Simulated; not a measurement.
# Ga2AsP: substituted relatives, part 2 of 3

What happens to the structure of Ga2AsP under Ga → Fe? Each swap replaces an element on all its sites; cell and atoms are relaxed again.

DFT PBEsol, scalar-relativistic, plane waves, PAW. The steps go on from the part before.

## Step 4: Coarse relaxation (Fe2AsP)

input.yaml

```yaml
crystal:
  lattice:
    - [2.0159371721, 1.163901869, 6.5878964909]
    - [-2.0159371721, 1.163901869, 6.5878964909]
    - [0.0, -2.327803738, 6.5878964909]
  atoms:
    - { symbol: Fe, position: [0.9975033826, 0.9975033826, 0.9975033826], spin: 3.13 }
    - { symbol: Fe, position: [0.502578639, 0.502578639, 0.502578639], spin: 2.99 }
    - { symbol: P, position: [0.6251109483, 0.6251109483, 0.6251109483] }
    - { symbol: As, position: [0.1248070201, 0.1248070201, 0.1248070201] }
basis:
  ecutwfc: 420
kpoints:
  mp_grid: { grid: [6, 6, 6] }
hamiltonian:
  xc: pbesol
scf:
  occupations: { method: gaussian, width: 0.1 }
output:
  forces: true
  stress: true
  eigenvalues: true
  populations: true
magnetization:
  spin_polarized: true
relax:
  adjacent_minimum: "off"
  f_tol: 0.05
  max_steps: 60
  cell: { stress_tol: 0.5 }
```

Launch:

```console
$ dft run input.yaml --threads 1 --pin off --max-ram 2560MiB --backend cpu --events-out ev --progress --plain --runs-dir out
```

The log of the run:

```text
Warning: RAYON_NUM_THREADS=1 ignored (pool sized by the plan → 1); use --threads N
basis.fft_grid_basis auto: the FFT boxes are laid along the combinations [[1, 0, -1], [0, 1, -1], [0, 0, 1]] of the cell's own vectors, 4.032, 4.032 and 6.987 Å long. The dense box has 27×27×48 points. Along the cell's own vectors, as sized, it would have 48×48×48, 3.16 times as many. Of the 6 symmetry operations that the crystal satisfies within crystal.symmetry.tolerance (time reversal apart; of a slab, those that keep its plane) the dense box along the cell's own vectors carries 6, and the one as laid loses 4 of those. basis.fft_grid_basis: typed keeps the cell's own vectors: state it where this run's energies or levels are differenced outside the engine with another run's, or held beside a run that keeps those vectors.
Engine: dft, x86_64-unknown-linux-gnu
Pseudopotentials: kind: paw
Pseudopotential: Fe, paw, valence charge 16, recommended cutoff 420 eV (normal), Fe.paw
Pseudopotential: P, paw, valence charge 5, recommended cutoff 420 eV (normal), P.paw
Pseudopotential: As, paw, valence charge 15, recommended cutoff 420 eV (normal), As.paw
Functional definition: PBEsol
  exchange = pbesol_x
  correlation = pbesol_c
Crystal: 4 atoms, lattice volume = 92.745 Å³
Basis set: ecut = 420 eV, 1805 PW (Γ), FFT grids on a1−a3, a2−a3, a3, exchange–correlation on 54×54×96 points (8 copies of the dense FFT grid, shifted against one another)
Bands: 35, of which v1, the nominal top of the filled ones, is band 26 counted from 1 (25 counted from 0)
Symmetry: 6 space group operations
Space group: R3m (ITA 160), of the structure as read, at distance tolerance 4.5e-5 Å
Magnetic group: BNS 160.65 (UNI 1295), of the structure as read, at distance tolerance 4.5e-5 Å
k-points: 32 of 216 (time reversal used)
Non-local potential: Fe, projectors of the file, l = 0: 3, l = 1: 2, l = 2: 3, l = 3: 1
Non-local potential: P, projectors of the file, l = 0: 2, l = 1: 2, l = 2: 2
Non-local potential: As, projectors of the file, l = 0: 2, l = 1: 2, l = 2: 3, l = 3: 1
PAW form: soft (Blöchl's): semilocal exchange-correlation on the pseudo side does not see the compensation charge
PAW frozen core: Fe, regenerated for the run's functional, and the local potential with it (the file was generated under x = pbe(κ = 0.804, μ = 0.2195149727645171), c = pbe(β = 0.06672455060314922))
PAW frozen core: P, regenerated for the run's functional, and the local potential with it (the file was generated under x = pbe(κ = 0.804, μ = 0.2195149727645171), c = pbe(β = 0.06672455060314922))
PAW frozen core: As, regenerated for the run's functional, and the local potential with it (the file was generated under x = pbe(κ = 0.804, μ = 0.2195149727645171), c = pbe(β = 0.06672455060314922))
PAW one-centre angular grid: Fe, 590 points (default); XC on 64 Gauss nodes
PAW one-centre angular grid: P, 110 points (default); XC on 64 Gauss nodes
PAW one-centre angular grid: As, 590 points (default); XC on 64 Gauss nodes
Initial density: superposition of atomic densities (chi_scale 0.1, normalization cell)
Starting moments: Σ|m| = 6.12 μB on 2 of 4 sites
Initial wavefunctions: pseudopotential atomic-orbital guess
Functional: x = pbesol(κ = 0.804, μ = 0.12345679012345678), c = pbesol(β = 0.046)
iter 1 solved again at ethr=2.12e-3 eV; its pass at ethr=3.10e-3 eV (dr2=1.10e0 eV) is discarded
SCF iter   1: F=—  HF=-14447.716580 eV  |F-HF|=—  |Δ(HF+E_count)|=         —  Δρ=3.24e-2 (↑1.25e-2 ↓3.24e-2)  dr2=1.11e0  dr2_m=2.39e-1  M=6.360 μB ∫|m|=6.573 μB  β_m=0.30  ethr=2.12e-3  ⟨swp⟩=1.0  Hψ=11380  notcnv=0
Mixer restart at iter 1: flushing history
preconditioner: auto → Kerker (q_TF=auto, 2.477 Å⁻¹)  [metal: Δε(μ)=0.005 eV  Ē_g=6.625 eV  σ=0.100 eV  W_gap=0.03  n_scr=28 (ndim 8)  ℏωp=19.7 eV  f_vac=0.002  D(μ)=9.23/eV (n_scr^D=128)]
spin=Collinear: Kerker preconditioning applied to the charge; magnetization (m = ρ↑ − ρ↓) channel mixes plain (no charge-response kernel on spin).
SCF iter   2: F=—  HF=-14447.574440 eV  |F-HF|=—  |Δ(HF+E_count)|=   1.42e-1  Δρ=1.77e-2 (↑1.30e-2 ↓1.77e-2)  dr2=3.82e-1  dr2_m=1.18e-1  M=6.269 μB ∫|m|=6.533 μB  β_m=0.48  ethr=2.12e-3  ⟨swp⟩=2.4  Hψ=2767  notcnv=0
SCF iter   3: F=—  HF=-14447.924525 eV  |F-HF|=—  |Δ(HF+E_count)|=   3.50e-1  Δρ=7.05e-3 (↑4.36e-3 ↓7.05e-3)  dr2=1.15e-1  dr2_m=4.90e-3  M=6.110 μB ∫|m|=6.467 μB  β_m=0.55  ethr=7.35e-4  ⟨swp⟩=2.3  Hψ=3597  notcnv=0  defer=45
SCF iter   4: F=—  HF=-14448.022887 eV  |F-HF|=—  |Δ(HF+E_count)|=         —  Δρ=1.01e-2 (↑3.71e-3 ↓1.01e-2)  dr2=1.19e-1  dr2_m=3.24e-2  M=5.842 μB ∫|m|=6.283 μB  β_m=0.55  ethr=2.21e-4  ⟨swp⟩=1.1  Hψ=2476  notcnv=0  defer=48
Mixer restart at iter 4: flushing history
SCF iter   5: F=—  HF=-14448.048954 eV  |F-HF|=—  |Δ(HF+E_count)|=   2.61e-2  Δρ=5.57e-3 (↑5.57e-3 ↓5.15e-3)  dr2=3.19e-2  dr2_m=1.93e-2  M=5.788 μB ∫|m|=6.244 μB  β_m=0.78  ethr=2.21e-4  ⟨swp⟩=2.0  Hψ=3196  notcnv=0  defer=153
SCF iter   6: F=—  HF=-14448.048915 eV  |F-HF|=—  |Δ(HF+E_count)|=   3.97e-5  Δρ=4.50e-3 (↑2.52e-3 ↓4.50e-3)  dr2=4.74e-2  dr2_m=1.05e-3  M=5.717 μB ∫|m|=6.191 μB  β_m=0.69  ethr=6.13e-5  ⟨swp⟩=2.0  Hψ=4418  notcnv=0  defer=159
SCF iter   7: F=—  HF=-14448.036672 eV  |F-HF|=—  |Δ(HF+E_count)|=   1.22e-2  Δρ=2.13e-3 (↑8.71e-4 ↓2.13e-3)  dr2=5.54e-3  dr2_m=5.68e-4  M=5.706 μB ∫|m|=6.186 μB  β_m=0.84  ethr=6.13e-5  ⟨swp⟩=2.0  Hψ=4084  notcnv=0  defer=158
SCF iter   8: F=—  HF=-14448.040691 eV  |F-HF|=—  |Δ(HF+E_count)|=   4.02e-3  Δρ=5.94e-4 (↑5.37e-4 ↓5.94e-4)  dr2=1.00e-3  dr2_m=8.37e-5  M=5.749 μB ∫|m|=6.218 μB  β_m=0.92  ethr=1.06e-5  ⟨swp⟩=2.1  Hψ=3889  notcnv=0  defer=153
SCF iter   9: F=—  HF=-14448.040828 eV  |F-HF|=—  |Δ(HF+E_count)|=   1.38e-4  Δρ=8.10e-4 (↑6.61e-4 ↓8.10e-4)  dr2=1.80e-3  dr2_m=9.89e-6  M=5.757 μB ∫|m|=6.225 μB  β_m=0.74  ethr=1.92e-6  ⟨swp⟩=2.1  Hψ=4064  notcnv=0  defer=153
SCF iter  10: F=—  HF=-14448.040732 eV  |F-HF|=—  |Δ(HF+E_count)|=   9.62e-5  Δρ=2.42e-4 (↑9.56e-5 ↓2.42e-4)  dr2=1.28e-4  dr2_m=6.12e-6  M=5.756 μB ∫|m|=6.225 μB  β_m=0.69  ethr=1.92e-6  ⟨swp⟩=2.1  Hψ=3081  notcnv=0  defer=153
SCF iter  11: F=—  HF=-14448.040724 eV  |F-HF|=—  |Δ(HF+E_count)|=   8.28e-6  Δρ=5.70e-5 (↑4.69e-5 ↓5.70e-5)  dr2=9.71e-6  dr2_m=1.71e-7  M=5.757 μB ∫|m|=6.225 μB  β_m=0.68  ethr=2.46e-7  ⟨swp⟩=2.0  Hψ=3401  notcnv=0  defer=153
SCF iter  12: F=—  HF=-14453.934850 eV  |F-HF|=—  |Δ(HF+E_count)|=         —  Δρ=2.17e-1 (↑2.17e-1 ↓2.09e-1)  dr2=6.07e-2  dr2_m=3.85e1  M=0.753 μB ∫|m|=5.611 μB  β_m=1.00  ethr=1.87e-8  ⟨swp⟩=2.0  Hψ=3467  notcnv=0  defer=153
Mixer restart at iter 12: flushing history
SCF iter  13: F=—  HF=-14448.518394 eV  |F-HF|=—  |Δ(HF+E_count)|=    5.42e0  Δρ=3.99e-2 (↑9.01e-3 ↓3.99e-2)  dr2=7.66e-1  dr2_m=5.01e-1  M=0.446 μB ∫|m|=6.169 μB  β_m=0.68  ethr=9.62e-5  ⟨swp⟩=3.5  Hψ=5458  notcnv=0  defer=164
SCF iter  14: F=—  HF=-14448.432434 eV  |F-HF|=—  |Δ(HF+E_count)|=   8.60e-2  Δρ=3.02e-2 (↑3.02e-2 ↓8.56e-3)  dr2=9.37e-1  dr2_m=1.49e-1  M=0.208 μB ∫|m|=6.335 μB  β_m=0.64  ethr=9.62e-5  ⟨swp⟩=4.0  Hψ=5808  notcnv=0  defer=173
SCF iter  15: F=—  HF=-14448.416881 eV  |F-HF|=—  |Δ(HF+E_count)|=   1.56e-2  Δρ=1.58e-2 (↑5.46e-3 ↓1.58e-2)  dr2=9.10e-2  dr2_m=8.79e-2  M=0.257 μB ∫|m|=6.386 μB  β_m=0.73  ethr=9.62e-5  ⟨swp⟩=3.4  Hψ=5263  notcnv=0  defer=178
SCF iter  16: F=—  HF=-14448.403510 eV  |F-HF|=—  |Δ(HF+E_count)|=   1.34e-2  Δρ=7.29e-3 (↑6.60e-3 ↓7.29e-3)  dr2=7.73e-2  dr2_m=1.88e-2  M=0.128 μB ∫|m|=6.460 μB  β_m=0.56  ethr=9.62e-5  ⟨swp⟩=2.0  Hψ=4649  notcnv=0  defer=178
SCF iter  17: F=—  HF=-14448.388749 eV  |F-HF|=—  |Δ(HF+E_count)|=   1.48e-2  Δρ=1.88e-3 (↑1.88e-3 ↓1.16e-3)  dr2=1.43e-2  dr2_m=4.13e-4  M=0.108 μB ∫|m|=6.511 μB  β_m=0.67  ethr=9.62e-5  ⟨swp⟩=2.0  Hψ=4188  notcnv=0  defer=178
SCF iter  18: F=—  HF=-14448.386885 eV  |F-HF|=—  |Δ(HF+E_count)|=   1.86e-3  Δρ=9.18e-4 (↑9.18e-4 ↓5.98e-4)  dr2=1.11e-3  dr2_m=1.74e-4  M=0.133 μB ∫|m|=6.504 μB  β_m=0.83  ethr=2.76e-5  ⟨swp⟩=2.0  Hψ=2496  notcnv=0  defer=178
SCF iter  19: F=—  HF=-14448.387556 eV  |F-HF|=—  |Δ(HF+E_count)|=   6.71e-4  Δρ=5.45e-4 (↑5.45e-4 ↓3.21e-4)  dr2=4.98e-4  dr2_m=5.44e-5  M=0.142 μB ∫|m|=6.499 μB  β_m=0.88  ethr=2.14e-6  ⟨swp⟩=2.8  Hψ=3881  notcnv=0  defer=176
SCF iter  20: F=—  HF=-14448.387611 eV  |F-HF|=—  |Δ(HF+E_count)|=   5.47e-5  Δρ=1.03e-4 (↑6.33e-5 ↓1.03e-4)  dr2=1.94e-5  dr2_m=4.22e-6  M=0.143 μB ∫|m|=6.495 μB  β_m=0.74  ethr=9.58e-7  ⟨swp⟩=2.0  Hψ=3395  notcnv=0  defer=176
SCF iter  21: F=—  HF=-14448.387605 eV  |F-HF|=—  |Δ(HF+E_count)|=   6.60e-6  Δρ=9.18e-5 (↑4.83e-5 ↓9.18e-5)  dr2=2.10e-5  dr2_m=1.69e-6  M=0.143 μB ∫|m|=6.495 μB  β_m=0.87  ethr=3.73e-8  ⟨swp⟩=2.0  Hψ=3434  notcnv=0  defer=176
SCF iter  22: F=—  HF=-14448.387607 eV  |F-HF|=—  |Δ(HF+E_count)|=   2.19e-6  Δρ=5.92e-5 (↑5.92e-5 ↓1.60e-5)  dr2=4.45e-6  dr2_m=7.97e-7  M=0.143 μB ∫|m|=6.494 μB  β_m=0.93  ethr=3.73e-8  ⟨swp⟩=2.0  Hψ=2796  notcnv=0  defer=176
SCF iter  23: F=—  HF=-14448.387607 eV  |F-HF|=—  |Δ(HF+E_count)|=   3.45e-7  Δρ=2.38e-5 (↑1.00e-5 ↓2.38e-5)  dr2=7.76e-7  dr2_m=8.70e-8  M=0.144 μB ∫|m|=6.494 μB  β_m=0.97  ethr=8.57e-9  ⟨swp⟩=2.0  Hψ=2838  notcnv=0  defer=176
SCF iter  24: F=—  HF=-14448.387607 eV  |F-HF|=—  |Δ(HF+E_count)|=   6.18e-8  Δρ=1.65e-5 (↑1.65e-5 ↓4.64e-6)  dr2=5.27e-7  dr2_m=3.75e-8  M=0.144 μB ∫|m|=6.494 μB  β_m=0.98  ethr=1.49e-9  ⟨swp⟩=2.0  Hψ=2818  notcnv=0  defer=176
SCF iter  25: F=—  HF=-14448.387607 eV  |F-HF|=—  |Δ(HF+E_count)|=   9.96e-9  Δρ=6.39e-6 (↑6.39e-6 ↓2.17e-6)  dr2=7.22e-8  dr2_m=6.48e-9  M=0.144 μB ∫|m|=6.494 μB  β_m=0.99  ethr=1.01e-9  ⟨swp⟩=1.1  Hψ=2247  notcnv=0  defer=176
SCF iter  26: F=—  HF=-14448.387607 eV  |F-HF|=—  |Δ(HF+E_count)|=   1.93e-9  Δρ=2.50e-6 (↑7.69e-7 ↓2.50e-6)  dr2=1.42e-8  dr2_m=8.06e-10  M=0.144 μB ∫|m|=6.494 μB  β_m=1.00  ethr=1.39e-10  ⟨swp⟩=2.1  Hψ=2864  notcnv=0  defer=176
SCF iter  27: F=-14448.387607 eV  HF=-14448.387607 eV  |F-HF|=4.83e-8  |Δ(HF+E_count)|=   1.23e-9  Δρ=5.51e-6 (↑5.51e-6 ↓1.41e-6)  dr2=5.09e-8  dr2_m=5.50e-9  M=0.144 μB ∫|m|=6.494 μB  ethr=2.74e-11  ⟨swp⟩=9.4  Hψ=9775  notcnv=0
WARN: the starting moments were not kept: 1 of 2 ended reversed and 1 kept their direction, counting a site from 0.1 μB. The largest reversed, site 1 (counted from 0, in the order of the report's site_moments_mub), started with +2.99 μB and closes at -2.9e0 μB in its sphere. The net magnetisation is 1.4e-1 μB in size, at most 0.1 of the 6.12 μB that the starting moments add up to as vectors. The SCF closed on another magnetic arrangement than the starting moments describe; that does not show which of the two is lower. To try another start: change the starting moments (crystal.atoms[].spin, magnetization.per_species, magnetization.initial_magnetization, or on a non-collinear deck that types none of these the spinor_matrix: blocks that start its atoms; where the total moment is fixed, keep their sum and leave initial_magnetization as it is; typed ones take the place of any that the run laid by itself, positive ones on a crystal's lanthanoids without a Hubbard term where scf.initial_density.shell_occupations: [] is typed); see also scf.mixing.spin_hold.
SCF 1 converged in 27 iterations: F = -14448.387607 eV  dr2 = 5.09e-8
relax step   1: F+E_penalty+E_count = -14448.38760707 eV  Δ(F+E_penalty+E_count) = +0.000e0 eV  max|allowed force component| = 8.450e-1 eV/Å  Δτ_max = 0.0000 Å  P = -13.013 GPa  Ω = 92.745 Å³  (27 SCF iters, dr2 threshold 1.00e-7 eV, accepted)
[... from here on, the SCF cycles and remarks between the steps are left out ...]
relax step   2: F+E_penalty+E_count = -14449.30453908 eV  Δ(F+E_penalty+E_count) = -9.169e-1 eV  max|allowed force component| = 6.898e-1 eV/Å  Δτ_max = 0.0339 Å  P = -11.115 GPa  Ω = 81.133 Å³  energy of the carried Pulay correction = +2.176e-3 eV  (16 SCF iters, dr2 threshold 4.00e-7 eV, accepted)
relax step   3: F+E_penalty+E_count = -14450.04326175 eV  Δ(F+E_penalty+E_count) = -7.387e-1 eV  max|allowed force component| = 8.150e-1 eV/Å  Δτ_max = 0.0716 Å  P = -10.730 GPa  Ω = 70.657 Å³  energy of the carried Pulay correction = +4.406e-3 eV  (24 SCF iters, dr2 threshold 4.00e-7 eV, accepted)
relax step   4: F+E_penalty+E_count = -14450.30494052 eV  Δ(F+E_penalty+E_count) = -2.617e-1 eV  max|allowed force component| = 9.574e-1 eV/Å  Δτ_max = 0.0797 Å  P = +5.731 GPa  Ω = 61.180 Å³  energy of the carried Pulay correction = +6.686e-3 eV  (16 SCF iters, dr2 threshold 4.00e-7 eV, accepted)
relax step   5: F+E_penalty+E_count = -14450.35817539 eV  Δ(F+E_penalty+E_count) = -5.323e-2 eV  max|allowed force component| = 6.400e-1 eV/Å  Δτ_max = 0.0539 Å  P = -0.093 GPa  Ω = 63.566 Å³  energy of the carried Pulay correction = +6.086e-3 eV  (15 SCF iters, dr2 threshold 4.00e-7 eV, accepted)
relax step   6: F+E_penalty+E_count = -14450.36037584 eV  Δ(F+E_penalty+E_count) = -2.200e-3 eV  max|allowed force component| = 3.582e-1 eV/Å  Δτ_max = 0.0336 Å  P = -2.147 GPa  Ω = 64.446 Å³  energy of the carried Pulay correction = +5.870e-3 eV  (12 SCF iters, dr2 threshold 4.00e-7 eV, accepted)
relax step   7: F+E_penalty+E_count = -14450.37229789 eV  Δ(F+E_penalty+E_count) = -1.192e-2 eV  max|allowed force component| = 9.581e-2 eV/Å  Δτ_max = 0.0161 Å  P = +0.236 GPa  Ω = 63.292 Å³  energy of the carried Pulay correction = +6.154e-3 eV  (19 SCF iters, dr2 threshold 4.00e-7 eV, accepted)
relax step   8: F+E_penalty+E_count = -14450.37310867 eV  Δ(F+E_penalty+E_count) = -8.108e-4 eV  max|allowed force component| = 5.431e-2 eV/Å  Δτ_max = 0.0051 Å  P = +0.060 GPa  Ω = 63.351 Å³  energy of the carried Pulay correction = +6.139e-3 eV  (16 SCF iters, dr2 threshold 4.00e-7 eV, accepted)
relax step   9: F+E_penalty+E_count = -14450.37423990 eV  Δ(F+E_penalty+E_count) = -1.131e-3 eV  max|allowed force component| = 6.682e-2 eV/Å  Δτ_max = 0.0149 Å  P = -0.072 GPa  Ω = 63.340 Å³  energy of the carried Pulay correction = +6.142e-3 eV  (15 SCF iters, dr2 threshold 1.84e-7 eV, accepted)
relax step  10: F+E_penalty+E_count = -14450.37719275 eV  Δ(F+E_penalty+E_count) = -2.953e-3 eV  max|allowed force component| = 7.596e-2 eV/Å  Δτ_max = 0.0415 Å  P = -0.236 GPa  Ω = 63.172 Å³  energy of the carried Pulay correction = +6.184e-3 eV  (16 SCF iters, dr2 threshold 2.79e-7 eV, accepted)
relax step  11: F+E_penalty+E_count = -14450.38401934 eV  Δ(F+E_penalty+E_count) = -6.827e-3 eV  max|allowed force component| = 1.496e-1 eV/Å  Δτ_max = 0.0491 Å  P = -0.426 GPa  Ω = 62.914 Å³  energy of the carried Pulay correction = +6.248e-3 eV  (18 SCF iters, dr2 threshold 3.61e-7 eV, accepted)
relax step  12: F+E_penalty+E_count = -14450.42759713 eV  Δ(F+E_penalty+E_count) = -4.358e-2 eV  max|allowed force component| = 5.849e-1 eV/Å  Δτ_max = 0.1125 Å  P = -0.544 GPa  Ω = 62.278 Å³  energy of the carried Pulay correction = +6.408e-3 eV  (14 SCF iters, dr2 threshold 4.00e-7 eV, accepted)
relax step  13: F+E_penalty+E_count = -14450.50405003 eV  Δ(F+E_penalty+E_count) = -7.645e-2 eV  max|allowed force component| = 6.889e-1 eV/Å  Δτ_max = 0.1941 Å  P = -1.460 GPa  Ω = 61.100 Å³  energy of the carried Pulay correction = +6.706e-3 eV  (13 SCF iters, dr2 threshold 4.00e-7 eV, accepted)
relax step  14: F+E_penalty+E_count = -14450.60271223 eV  Δ(F+E_penalty+E_count) = -9.866e-2 eV  max|allowed force component| = 2.341e-1 eV/Å  Δτ_max = 0.1428 Å  P = -2.136 GPa  Ω = 59.999 Å³  energy of the carried Pulay correction = +6.990e-3 eV  (13 SCF iters, dr2 threshold 4.00e-7 eV, accepted)
relax step  15: F+E_penalty+E_count = -14450.65650855 eV  Δ(F+E_penalty+E_count) = -5.380e-2 eV  max|allowed force component| = 1.146e-1 eV/Å  Δτ_max = 0.0322 Å  P = -0.250 GPa  Ω = 58.964 Å³  energy of the carried Pulay correction = +7.260e-3 eV  (12 SCF iters, dr2 threshold 4.00e-7 eV, accepted)
relax step  16: F+E_penalty+E_count = -14450.66400773 eV  Δ(F+E_penalty+E_count) = -7.499e-3 eV  max|allowed force component| = 8.328e-2 eV/Å  Δτ_max = 0.0436 Å  P = -0.863 GPa  Ω = 59.300 Å³  energy of the carried Pulay correction = +7.172e-3 eV  (14 SCF iters, dr2 threshold 4.00e-7 eV, accepted)
Step cancelled. What follows is not a result of the run: it is the report of the last solve that finished, which converged after 14 SCF iterations.
Magnetization: -1.0228 μB (25.4886 up, 26.5114 down)
Absolute magnetization: 2.6494 μB (∫|ρ↑−ρ↓|, with the PAW one-centre terms)
Spin contamination: 0.5765 ħ² per cell (⟨S²⟩ above its minimum at these occupations)
Per-site moments (μB) at R_I (Å): [(0.5923349532183003, 0.8622122641550567), (-1.6506581146732837, 0.8844328458916978), (0.004899537785928361, 0.8622122641550567), (0.04944620505974399, 0.9772936533746756)]
Free energy (F): -14450.664008 eV
Harris-Foulkes:  -14450.664008 eV  (|F-HF|=2.22e-10)
Internal energy: -14450.641689 eV  (E = F + TS)
E sigma→0 (E₀):  -14450.652848 eV
Entropy (-TS):   -0.022319 eV (-5.580 meV/atom)
Fermi energy:    12.934632 eV
--- Per-component energies (eV) ---
  E_band       = -756.815455
  E_kinetic    = 887.550911
  E_local      = -7121.243023  (includes V_loc(G=0)·N_el)
  E_nonlocal   = -195.610448
  E_hartree    = 3246.702808
  E_xc         = -376.448471
  E_vxc        = -446.171706  (∫ρ·V_xc dr)
  E_paw        = -5018.485833  (= ΣΔE_a)
  E_vpaw       = -374.746400  (= ΣTr[D̂ρ^β])
  E_aug_tail   = 0.000121  (compensation charges beyond the density's cutoff)
  E_ewald      = -5874.478681
  E_core_change = 1.370928  (= ΣΔE_core)
  E_smearing   = -0.022319  (= −TS)
  E_closure    = 0.000000  (closes the sum)
  Σ components = -14450.664008   (vs F -14450.664008, Δ=0.00e0)
--- Forces (eV/Å), atoms counted from 1 ---
  atom   1  Fe    -0.00000000    -0.00000000     0.08328451
  atom   2  Fe     0.00000000     0.00000000    -0.07162822
  atom   3  P     -0.00000000    -0.00000000    -0.00046419
  atom   4  As     0.00000000     0.00000000    -0.01119345
  max |Σ_I F_I| component: 1.35e-6 eV/Å
--- Stress (GPa, compression-positive) ---
       -1.058571      -0.000000      -0.000000
       -0.000000      -1.058571       0.000000
       -0.000000       0.000000      -0.598853
  P = ⅓ Tr σ = -0.9053 GPa (-9.053 kbar)
--- Band table (eV; the first three rows and the last of 64) ---
  k-point 0 ↑: bands = ["-73.7197", "-72.6072", "-40.0829", "-40.0829", "-39.7178", "-38.8544", "-38.8495", "-38.8495", "-22.5019", "-22.4995", "-22.4995", "-22.4806", "-22.4806", "-0.3953", "2.7098", "7.1770", "8.7946", "8.7946", "10.5851", "10.5851", "11.6419", "12.0475", "12.3015", "12.3015", "13.0641", "13.0641", "15.3754", "15.3754", "15.9947", "17.7154", "17.7154", "19.2621", "19.8300", "20.4171", "20.4171"]
[... 3 lines left out ...]
End of that report.
Error: SIGTERM received: cancelled by the caller after 16 completed ionic steps
```

Run time: 4.6 min. Hardware: 1 thread of Intel Xeon 6975P-C (Granite Rapids), shared host.

It was stopped at the time limit.

(Part 2 of 3 ends here.)
